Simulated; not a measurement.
# SnO: pulling the crystal apart, part 3 of 3

The task, for SnO: open the crystal across a (0 0 1) plane.

DFT LDA, scalar-relativistic, plane waves, PAW. The steps go on from the part before.

## 15. At d = 0.75 Å

Input file input.yaml:

```yaml
crystal:
  lattice:
    - [-3.802, 0.0, 0.0]
    - [0.0, -3.802, 0.0]
    - [0.0, 0.0, 10.422]
  atoms:
    - { symbol: Sn, position: [0.0, 0.5, 0.8066960276] }
    - { symbol: Sn, position: [0.0, 0.5, 0.3426776051] }
    - { symbol: Sn, position: [0.5, 0.0, 0.1213408175] }
    - { symbol: Sn, position: [0.5, 0.0, 0.5853592401] }
    - { symbol: O, position: [0.0, 0.0, 0.6960276339] }
    - { symbol: O, position: [0.0, 0.0, 0.2320092113] }
    - { symbol: O, position: [0.5, 0.5, 0.6960276339] }
    - { symbol: O, position: [0.5, 0.5, 0.2320092113] }
basis:
  ecutwfc: 420
kpoints:
  mp_grid: { grid: [9, 9, 4] }
hamiltonian:
  xc: lda
scf:
  occupations: { method: gaussian, width: 0.03 }
output:
  forces: true
  stress: true
  eigenvalues: true
```

Started as:

```
dft run input.yaml --threads 2 --pin off --max-ram 5120MiB --backend cpu --events-out ev --progress --plain --runs-dir out
```

Log, cut to the lines that bear on the results:

```text
Warning: RAYON_NUM_THREADS=2 ignored (pool sized by the plan → 2); use --threads N
[...]
Pseudopotentials: kind: paw
Pseudopotential: Sn, paw, valence charge 14, recommended cutoff 420 eV (normal), Sn.paw
Pseudopotential: O, paw, valence charge 6, recommended cutoff 420 eV (normal), O.paw
Functional definition: SPW92
[...]
Crystal: 8 atoms, lattice volume = 150.652 Å³
Basis set: ecut = 420 eV, 2947 PW (Γ)
[...]
  atom   5  O     -0.00000000     0.00000000     0.00834471
  atom   6  O      0.00000000     0.00000000    -0.00834471
  atom   7  O      0.00000000     0.00000000     0.00834471
  atom   8  O      0.00000000     0.00000000    -0.00834471
[...]
--- Stress (GPa, compression-positive) ---
       -2.840858       0.000000       0.000000
        0.000000      -2.840858       0.000000
        0.000000       0.000000      -2.772353
  P = ⅓ Tr σ = -2.8180 GPa (-28.180 kbar)
--- Band table (eV; the first three rows and the last of 45) ---
[...]
```

Run time: 9.5 s. Hardware: 2 threads of Arm Neoverse V2, shared host; peak memory 0.48 GiB.

## 16. At d = -0.15 Å

Input file input.yaml:

```yaml
crystal:
  lattice:
    - [-3.802, 0.0, 0.0]
    - [0.0, -3.802, 0.0]
    - [0.0, 0.0, 9.522]
  atoms:
    - { symbol: Sn, position: [0.0, 0.5, 0.8829432892] }
    - { symbol: Sn, position: [0.0, 0.5, 0.3750667927] }
    - { symbol: Sn, position: [0.5, 0.0, 0.1328097038] }
    - { symbol: Sn, position: [0.5, 0.0, 0.6406862004] }
    - { symbol: O, position: [0.0, 0.0, 0.7618147448] }
    - { symbol: O, position: [0.0, 0.0, 0.2539382483] }
    - { symbol: O, position: [0.5, 0.5, 0.7618147448] }
    - { symbol: O, position: [0.5, 0.5, 0.2539382483] }
basis:
  ecutwfc: 420
kpoints:
  mp_grid: { grid: [9, 9, 4] }
hamiltonian:
  xc: lda
scf:
  occupations: { method: gaussian, width: 0.03 }
output:
  forces: true
  stress: true
  eigenvalues: true
  write_density: true
  write_potential: true
  elf: true
  volumetric_format: npy
```

Started as:

```
dft run input.yaml --threads 2 --pin off --max-ram 5120MiB --backend cpu --events-out ev --progress --plain --runs-dir out
```

Log:

```text
Warning: RAYON_NUM_THREADS=2 ignored (pool sized by the plan → 2); use --threads N
Engine: dft, aarch64-unknown-linux-gnu
Pseudopotentials: kind: paw
Pseudopotential: Sn, paw, valence charge 14, recommended cutoff 420 eV (normal), Sn.paw
Pseudopotential: O, paw, valence charge 6, recommended cutoff 420 eV (normal), O.paw
Functional definition: SPW92
  exchange = slater_x
  correlation = pw_c
Crystal: 8 atoms, lattice volume = 137.642 Å³
Basis set: ecut = 420 eV, 2695 PW (Γ)
Bands: 48, of which v1, the nominal top of the filled ones, is band 40 counted from 1 (39 counted from 0)
Symmetry: 16 space group operations
Space group: P4/nmm (ITA 129), of the structure as read, at distance tolerance 5.2e-5 Å
k-points: 45 of 324
Non-local potential: Sn, projectors of the file, l = 0: 2, l = 1: 2, l = 2: 2, l = 3: 2
Non-local potential: O, projectors of the file, l = 0: 2, l = 1: 2, l = 2: 1
PAW form: soft (Blöchl's): semilocal exchange-correlation on the pseudo side does not see the compensation charge
PAW frozen core: Sn, regenerated for the run's functional, and the local potential with it (the file was generated under x = pbe(κ = 0.804, μ = 0.2195149727645171), c = pbe(β = 0.06672455060314922))
PAW frozen core: O, regenerated for the run's functional, and the local potential with it (the file was generated under x = pbe(κ = 0.804, μ = 0.2195149727645171), c = pbe(β = 0.06672455060314922))
PAW one-centre angular grid: Sn, 590 points (default); XC on 64 Gauss nodes
PAW one-centre angular grid: O, 110 points (default); XC on 64 Gauss nodes
Initial density: superposition of atomic densities (neutral atoms: chi_scale 0, normalization atom), corrected by the library's trained network
Initial wavefunctions: pseudopotential atomic-orbital guess
Functional: x = slater, c = lda
SCF iter   1: F=—  HF=-25739.671901 eV  |F-HF|=—  |Δ(HF+E_count)|=         —  Δρ=1.51e-2  dr2=2.60e-1  ethr=1.77e-3  ⟨swp⟩=6.4  Hψ=8398  notcnv=0  defer=3
preconditioner: auto → Resta (q_TF=auto, 2.492 Å⁻¹)  ε∞=3.5  [insulator: Δε(μ)=0.077 eV  Ē_g=17.906 eV  σ=0.030 eV  W_gap=0.93  n_scr=38 (ndim 8)  ℏωp=28.3 eV  f_vac=0.014  D(μ)=0.21/eV (n_scr^D=0)  ε∞_Penn≈3.5]
SCF iter   2: F=—  HF=-25739.613782 eV  |F-HF|=—  |Δ(HF+E_count)|=   5.81e-2  Δρ=5.80e-3  dr2=3.48e-2  ethr=3.25e-4  ⟨swp⟩=2.1  Hψ=3568  notcnv=0  defer=136
SCF iter   3: F=—  HF=-25739.605688 eV  |F-HF|=—  |Δ(HF+E_count)|=   8.09e-3  Δρ=2.05e-3  dr2=4.23e-3  ethr=4.36e-5  ⟨swp⟩=2.0  Hψ=2993  notcnv=0  defer=136
SCF iter   4: F=—  HF=-25739.604287 eV  |F-HF|=—  |Δ(HF+E_count)|=   1.40e-3  Δρ=4.33e-4  dr2=2.59e-4  ethr=5.29e-6  ⟨swp⟩=2.8  Hψ=3781  notcnv=0  defer=136
SCF iter   5: F=—  HF=-25739.604230 eV  |F-HF|=—  |Δ(HF+E_count)|=   5.64e-5  Δρ=7.51e-5  dr2=1.04e-5  ethr=3.24e-7  ⟨swp⟩=2.3  Hψ=3028  notcnv=0  defer=136
SCF iter   6: F=—  HF=-25739.604229 eV  |F-HF|=—  |Δ(HF+E_count)|=   1.71e-6  Δρ=1.81e-5  dr2=6.44e-7  ethr=1.30e-8  ⟨swp⟩=2.8  Hψ=3806  notcnv=0  defer=136
SCF iter   7: F=-25739.604229 eV  HF=-25739.604229 eV  |F-HF|=3.46e-8  |Δ(HF+E_count)|=   3.99e-8  Δρ=5.14e-6  dr2=5.70e-8  ethr=1.25e-10  ⟨swp⟩=14.8  Hψ=17382  notcnv=0
SCF 1 converged in 7 iterations: F = -25739.604229 eV  dr2 = 5.70e-8
SCF converged after 7 iterations
Free energy (F): -25739.604229 eV
Harris-Foulkes:  -25739.604229 eV  (|F-HF|=3.46e-8)
Internal energy: -25739.604227 eV  (E = F + TS)
E sigma→0 (E₀):  -25739.604228 eV
Entropy (-TS):   -0.000001 eV (-0.000 meV/atom)
Fermi energy:    9.872873 eV
--- Per-component energies (eV) ---
  E_band       = -373.022746
  E_kinetic    = 1448.194271
  E_local      = -5223.489171  (includes V_loc(G=0)·N_el)
  E_nonlocal   = 89.291306
  E_hartree    = 2823.934778
  E_xc         = -1806.231508
  E_vxc        = -767.581575  (∫ρ·V_xc dr)
  E_paw        = -16568.095551  (= ΣΔE_a)
  E_vpaw       = -1567.324075  (= ΣTr[D̂ρ^β])
  E_aug_tail   = 0.009815  (compensation charges beyond the density's cutoff)
  E_ewald      = -6505.305446
  E_core_change = 2.087279  (= ΣΔE_core)
  E_smearing   = -0.000001  (= −TS)
  E_closure    = 0.000000  (closes the sum)
  Σ components = -25739.604229   (vs F -25739.604229, Δ=0.00e0)
--- Forces (eV/Å), atoms counted from 1 ---
  atom   1  Sn    -0.00000000     0.00000000    -0.34946038
  atom   2  Sn     0.00000000     0.00000000    -0.28212399
  atom   3  Sn    -0.00000000     0.00000000     0.34946038
  atom   4  Sn     0.00000000     0.00000000     0.28212399
  atom   5  O     -0.00000000     0.00000000    -0.01792995
  atom   6  O      0.00000000     0.00000000     0.01792995
  atom   7  O      0.00000000     0.00000000    -0.01792995
  atom   8  O     -0.00000000     0.00000000     0.01792995
  max |Σ_I F_I| component: 1.67e-16 eV/Å
--- Stress (GPa, compression-positive) ---
       -2.834633       0.000000       0.000000
        0.000000      -2.834633       0.000000
        0.000000       0.000000      -2.482447
  P = ⅓ Tr σ = -2.7172 GPa (-27.172 kbar)
--- Band table (eV; the first three rows and the last of 45) ---
  k-point 0: bands = ["-12.0290", "-12.0069", "-11.6199", "-11.6046", "-11.6046", "-11.5980", "-11.5645", "-11.5645", "-11.5540", "-11.5473", "-11.5302", "-11.5135", "-11.5102", "-11.5094", "-11.5074", "-11.5074", "-11.4891", "-11.4818", "-11.4651", "-11.4651", "-10.1489", "-10.1006", "-7.3648", "-7.3636", "0.4606", "2.1345", "3.0173", "3.5328", "3.5328", "3.6703", "3.6703", "6.3003", "6.3798", "6.6694", "6.6694", "6.6892", "6.6892", "6.7972", "7.6520", "9.7921", "11.4092", "11.9985", "12.6074", "12.6074", "13.4078", "14.3025", "14.4085", "14.4085"]
  k-point 1: bands = ["-12.0261", "-12.0101", "-11.6167", "-11.6009", "-11.6009", "-11.6009", "-11.5726", "-11.5726", "-11.5524", "-11.5457", "-11.5346", "-11.5223", "-11.5052", "-11.5002", "-11.4984", "-11.4984", "-11.4913", "-11.4838", "-11.4697", "-11.4697", "-10.1421", "-10.1075", "-7.3646", "-7.3638", "0.5953", "1.6174", "3.5517", "3.5517", "3.6500", "3.6500", "3.6965", "5.9470", "6.3114", "6.3685", "6.6731", "6.6731", "6.6869", "6.6869", "8.4185", "9.6893", "11.3750", "11.7588", "12.7631", "12.7631", "13.6257", "13.9031", "13.9031", "14.3471"]
  k-point 2: bands = ["-12.0207", "-12.0159", "-11.6104", "-11.6070", "-11.5941", "-11.5941", "-11.5829", "-11.5829", "-11.5500", "-11.5434", "-11.5391", "-11.5278", "-11.4979", "-11.4965", "-11.4929", "-11.4879", "-11.4823", "-11.4823", "-11.4822", "-11.4822", "-10.1286", "-10.1212", "-7.3643", "-7.3640", "0.9191", "1.0809", "3.5905", "3.5905", "3.6098", "3.6098", "4.7103", "4.8634", "6.3337", "6.3455", "6.6806", "6.6806", "6.6810", "6.6810", "9.2375", "9.2734", "11.3974", "11.4752", "13.1235", "13.1235", "13.3288", "13.3288", "14.0500", "14.1248"]
  k-point 44: bands = ["-11.9593", "-11.9547", "-11.9504", "-11.9458", "-11.5749", "-11.5730", "-11.5613", "-11.5600", "-11.5444", "-11.5415", "-11.5307", "-11.5292", "-11.4819", "-11.4789", "-11.4761", "-11.4730", "-11.4654", "-11.4640", "-11.4528", "-11.4515", "-8.3862", "-8.3775", "-8.2973", "-8.2889", "0.7241", "0.7409", "0.8093", "0.8279", "4.2491", "4.3208", "4.4224", "4.4842", "7.1946", "7.1982", "7.3467", "7.3470", "7.3571", "7.3593", "7.5287", "7.5348", "10.7387", "10.8007", "10.8846", "10.9404", "14.5917", "14.7013", "14.9213", "14.9887"]
```

It took 11 s on 2 threads of Arm Neoverse V2, shared host; peak memory 0.47 GiB.

Density in a lattice plane of the grid's cell (edges 3.80 and 9.52 Å, at 0.000 of the third edge), which holds Sn and O.

Values in e/Å³, 12 rows by 6 columns:
```
 0.08  0.06  0.04  0.04  0.04  0.06
 1.27  0.41  0.07  0.03  0.07  0.41
 7.41  1.74  0.27  0.35  0.27  1.74
 0.47  0.36  2.40 12.39  2.40  0.36
 0.06  0.15  1.13  4.21  1.13  0.15
 0.04  0.06  0.14  0.20  0.14  0.06
 0.07  0.05  0.03  0.03  0.03  0.05
 0.89  0.32  0.06  0.03  0.06  0.32
 7.63  1.80  0.24  0.25  0.24  1.80
 0.64  0.41  2.05 10.15  2.05  0.41
 0.06  0.16  1.41  5.83  1.41  0.16
 0.04  0.07  0.17  0.25  0.17  0.07
```
Columns run along the first of these edges and rows up along the second, over one cell in 6 and 12 even steps from the bottom left corner. Atoms in the plane (fractional): Sn at (0.50, 0.13), Sn at (0.50, 0.64), O at (0.00, 0.76), O at (0.00, 0.25).

ELF in the same plane.

Ten even steps from '0' (0.00) to '9' (0.81):
```
0002565200
1100000001
8741000147
8983000389
3992222299
9952212259
5323000323
0134101431
0156545651
0037888730
0001454100
1100000001
7630000036
9982000289
2893121398
9962222269
6423000324
1134000431
0155545551
0037878730
```
Columns run along the first of these edges and rows up along the second, over one cell in 10 and 20 even steps from the bottom left corner. Atoms in the plane (fractional): Sn at (0.50, 0.13), Sn at (0.50, 0.64), O at (0.00, 0.76), O at (0.00, 0.25).

Both are smooth fields of the valence electrons: close to the nuclei they are not physical.

Outside the cores ELF peaks at 0.83 in the shell around O, 0.6 Å from O; 0.76 beside Sn, off the lines to its neighbours, 1.5 Å from Sn.

## 17. Changing settings: preconditioner local_kerker

input.yaml, as its differences from that of step 16:

```diff
@@ -22,9 +22,6 @@
   occupations: { method: gaussian, width: 0.03 }
+  mixing: { preconditioner: local_kerker }
 output:
   forces: true
+  eigenvalues: true
   stress: true
-  eigenvalues: true
-  write_density: true
-  write_potential: true
-  elf: true
-  volumetric_format: npy
```

Started as:

```
dft run input.yaml --threads 2 --pin off --max-ram 5120MiB --backend cpu --events-out ev --progress --plain --runs-dir out
```

Log, cut to the lines that bear on the results:

```text
Warning: RAYON_NUM_THREADS=2 ignored (pool sized by the plan → 2); use --threads N
[...]
Pseudopotentials: kind: paw
Pseudopotential: Sn, paw, valence charge 14, recommended cutoff 420 eV (normal), Sn.paw
Pseudopotential: O, paw, valence charge 6, recommended cutoff 420 eV (normal), O.paw
Functional definition: SPW92
[...]
Crystal: 8 atoms, lattice volume = 137.642 Å³
Basis set: ecut = 420 eV, 2695 PW (Γ)
[...]
  atom   5  O     -0.00000000     0.00000000    -0.01792579
  atom   6  O      0.00000000     0.00000000     0.01792579
  atom   7  O     -0.00000000     0.00000000    -0.01792579
  atom   8  O     -0.00000000     0.00000000     0.01792579
[...]
--- Stress (GPa, compression-positive) ---
       -2.834515       0.000000       0.000000
        0.000000      -2.834515       0.000000
        0.000000       0.000000      -2.482425
  P = ⅓ Tr σ = -2.7172 GPa (-27.172 kbar)
--- Band table (eV; the first three rows and the last of 45) ---
[...]
```

It took 8.1 s on 2 threads of Arm Neoverse V2, shared host; peak memory 0.46 GiB.

```tsv
run	ending	energy change	pressure (GPa)	gap (eV)	force (eV/Å)	cycles	time
step 16	converged	0	-2.7	0.15	0.35	7	11 s
variant	converged	0.0 meV/atom	-2.7	0.15	0.35	7	8.1 s
```

Energy and cycle count are those of the reference, so the change (mixing) left the result and the number of cycles as they were.

## 18. The scan collected

Collected from the runs (energy zero: the undisturbed cell):

```tsv
d (Å)	energy (J/m²)	traction (GPa)	gap on the mesh (eV)
-0.30	0.00	-1.6	0.06
-0.15	-0.01	0.2	0.15
0.00	0.00	1.4	0.24
0.25	0.05	2.4	0.41
0.50	0.11	2.7	0.56
0.75	0.18	2.5	0.70
1.00	0.24	2.2	0.81
1.50	0.33	1.5	0.97
2.00	0.40	1.0	1.08
3.00	0.45	0.3	1.18
4.50	0.47	0.0	1.24
6.00	0.47	0.0	1.25
```

## 19. What came out

What follows sums up all 3 parts.

```
                                                         quantity                                                        value
                                             energy at d = 6.00 Å                                                    0.47 J/m²
                                         largest traction sampled                                        2.7 GPa at d = 0.50 Å
      step 6, run with preconditioner kerker_dos (against step 5)                                                 0.0 meV/atom
step 12, run with mp_grid.shift [0.5, 0.5, 0.5] (against step 11)  0.0 meV/atom; the gap on the mesh goes from 0.41 to 0.35 eV
  step 17, run with preconditioner local_kerker (against step 16)                                                 0.0 meV/atom
```

**Reading.** At the widest gap the traction has died away, so 0.47 J/m² is the unrelaxed work of separation, the sum of the two faces' energies. The traction peaks at 2.7 GPa near 0.50 Å, an estimate of the ideal strength of rigid blocks on this coarse sampling. The gap on the mesh stays between 0.06 and 1.25 eV. Layers here are held mostly by dispersion, which this level lacks, so their spacing and the stiffness across them are unreliable there.

Spin-orbit coupling is left out, though the cell holds Sn; it can move the gap.
